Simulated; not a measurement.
**C (P6_3/mmc): band structure**

Does C (P6_3/mmc) have a gap, and where are its band edges? The task is a band structure, for C (P6_3/mmc).

A COD entry behind a cell of this session may itself be a prediction, so a difference from it is no test against experiment.

All numbers are computed with an electronic-structure code, driven from Python. Level of theory: DFT PBE, plane waves, PAW.

**1. The system**

It takes space group P6_3/mmc (No. 194, hexagonal). The conventional cell has a = 2.522 Å, b = 2.522 Å, c = 8.237 Å, α = 90.00°, β = 90.00°, γ = 120.00°. C (site symmetry 3m) is surrounded by 4 C at 1.54 Å.

No structure file is read: the coordinates are typed or built in the script.

**2. The code**

c.py reads:

```python
"""Band structure of C."""

import dft as az
from ase import Atoms
import numpy as np


def main() -> None:
    atoms = Atoms(
        ["C", "C", "C", "C", "C", "C", "C", "C"],
        scaled_positions=[
            (0.0, 0.0, 0.09375),
            (0.0, 0.0, 0.59375),
            (0.0, 0.0, 0.40625),
            (0.0, 0.0, 0.90625),
            (1 / 3, 2 / 3, 0.15625),
            (2 / 3, 1 / 3, 0.65625),
            (1 / 3, 2 / 3, 0.34375),
            (2 / 3, 1 / 3, 0.84375),
        ],
        cell=[
            (2.5221, 0.0, 0.0),
            (-1.26105, 2.18420267, 0.0),
            (0.0, 0.0, 8.2371),
        ],
        pbc=True,
    )
    structure = az.Crystal.from_ase(atoms)

    # high-symmetry points in fractions of the reciprocal vectors
    path = [
        ("G", (0.0, 0.0, 0.0)),
        ("M", (0.5, 0.0, 0.0)),
        ("K", (0.33333, 0.33333, 0.0)),
        ("G", (0.0, 0.0, 0.0)),
        ("A", (0.0, 0.0, 0.5)),
    ]
    model = (
        structure.calculation()
        .occupations("fermi_dirac", width=0.1)
        .pseudopotentials("paw")
        .basis(31 * az.Ry)
        .kpoints(12, 12, 3)
        .functional(az.Functional.PBE)
        .band_structure([point for _, point in path], intervals=4)
    )
    out = model.run()
    rep = out.report

    energy = rep["free_energy_ev"]
    print("C: {:.6f} eV = {:.6f} Ry = {:.6f} Ha".format(energy, energy / 13.605693, energy / 27.211386))
    print("Fermi level {:.4f} eV, {} k-points, {} symmetry operations".format(rep["fermi_energy_ev"], rep["n_kpoints"], rep["n_symmetry_ops"]))

    terms = rep["components"]
    print({name: round(terms[name], 3) for name in ("e_kinetic", "e_hartree", "e_xc", "e_local", "e_nonlocal")})

    bands = out.band_structure()
    fermi = bands.fermi_energy_ev
    for spin, channel in enumerate(bands.channels):
        print("channel", spin, "- levels within 6 eV of the Fermi level")
        for i, (label, _) in enumerate(path):
            levels = channel.eigenvalues_ev[i * 4] - fermi
            print(f"  {label:3s}", " ".join(f"{e:7.3f}" for e in levels if abs(e) < 6))


if __name__ == "__main__":
    main()
```

**3. The calls as engine input**

The engine receives this input:

```yaml
crystal:
  lattice:
    - [2.5221, 0.0, 0.0]
    - [-1.26105, 2.18420267, 0.0]
    - [0.0, 0.0, 8.2371]
  atoms:
    - { symbol: C, position: [0.0, 0.0, 0.09375] }
    - { symbol: C, position: [0.0, 0.0, 0.59375] }
    - { symbol: C, position: [0.0, 0.0, 0.40625] }
    - { symbol: C, position: [0.0, 0.0, 0.90625] }
    - { symbol: C, position: [0.3333333333333333, 0.6666666666666666, 0.15625] }
    - { symbol: C, position: [0.6666666666666666, 0.3333333333333333, 0.65625] }
    - { symbol: C, position: [0.3333333333333333, 0.6666666666666666, 0.34375] }
    - { symbol: C, position: [0.6666666666666666, 0.3333333333333333, 0.84375] }
basis:
  ecutwfc: 421.77648681281397
kpoints:
  mp_grid:
    grid: [12, 12, 3]
  band_path:
    path:
      - [0.0, 0.0, 0.0]
      - [0.5, 0.0, 0.0]
      - [0.33333, 0.33333, 0.0]
      - [0.0, 0.0, 0.0]
      - [0.0, 0.0, 0.5]
    npoints: 4
hamiltonian:
  xc: pbe
  pseudopotentials:
    kind: paw
scf:
  occupations:
    method: fermi_dirac
    width: 0.1
```

**4. Running it**

The run is started by

```
python c.py
```

Log:

```text
C: -2006.371125 eV = -147.465559 Ry = -73.732780 Ha
Fermi level 15.5792 eV, 38 k-points, 24 symmetry operations
{'e_kinetic': 738.11, 'e_hartree': 107.989, 'e_xc': -389.775, 'e_local': -491.512, 'e_nonlocal': 213.381}
channel 0 - levels within 6 eV of the Fermi level
  G    -5.167  -5.167  -4.094  -4.094  -3.870  -3.870  -2.351  -2.128  -2.128   3.062   3.062   3.587   4.879   4.879   5.236   5.820   5.820
  M    -5.834  -5.063   2.341   3.479   3.739   3.892   4.840
  K     4.157   4.157   5.775
  G    -5.167  -5.167  -4.094  -4.094  -3.870  -3.870  -2.351  -2.128  -2.128   3.062   3.062   3.587   4.879   4.879   5.236   5.820   5.820
  A    -4.858  -4.858  -4.858  -4.858  -4.672  -4.672  -2.805  -2.805  -2.805  -2.805   3.852   3.852   3.852   3.852   4.587   4.587
```

Run time: 3.6 s. Hardware: 1 thread, shared host.

Lines on the test bed's own set-up are left out of the output.

**5. Size and end state of the run**

From the engine's report, whether the script printed it or not:

```csv
item,value
SCF cycles in all,6
k-points solved,38
plane waves,909
bands,24
valence electrons,32
free energy (eV),-2006.37113
Fermi level (eV),15.579
"lowest empty less highest filled level on the mesh, by band count (eV)",4.422
```

**6. Bands along the path**

The run's results hold a band table, bands.tsv.

bands.tsv at the labelled points (eV, zero at the valence-band top; the bands nearest the gap):

```tsv
point	band 13	band 14	band 15	band 16	band 17	band 18	band 19	band 20
Γ	-1.74	-0.22	0.00	0.00	5.19	5.19	5.71	7.01
M	-5.01	-4.55	-3.71	-2.94	4.47	5.61	5.87	6.02
K	-7.14	-5.67	-5.67	-4.03	6.28	6.28	7.90	8.45
Γ	-1.74	-0.22	0.00	0.00	5.19	5.19	5.71	7.01
A	-0.68	-0.68	-0.68	-0.68	5.98	5.98	5.98	5.98
```

Highest filled and lowest empty level along the path:

```
distance (1/Å)  highest filled (eV)  lowest empty (eV)
          0.00                 0.00               5.19
          1.44                -2.94               4.47
          2.27                -4.03               6.28
          3.93                 0.00               5.19
          4.31                -0.68               5.98
```

**7. What came out**

```
                       quantity                              value
                    free energy  -2006.3711 eV (-250.7964 eV/atom)
                gap on the path                  4.45 eV, indirect
valence top / conduction bottom             at Γ / between Γ and M
```

**Reading.** Along this path the gap is 4.45 eV and indirect, from the valence top at Γ to the conduction bottom between Γ and M. Gaps at this rung are as a rule too small against experiment. Notes:
- The energy terms are those on the plane-wave grid, with the one-centre PAW part apart; the terms shown are only some of the summands, so they needn't add up to F.
- The computed bands are complete only to about 5.8 eV above the Fermi level.
- The zero of the levels is a convention of the potentials, so an absolute Fermi energy is no work function.
- Levels are Kohn-Sham eigenvalues on this mesh.
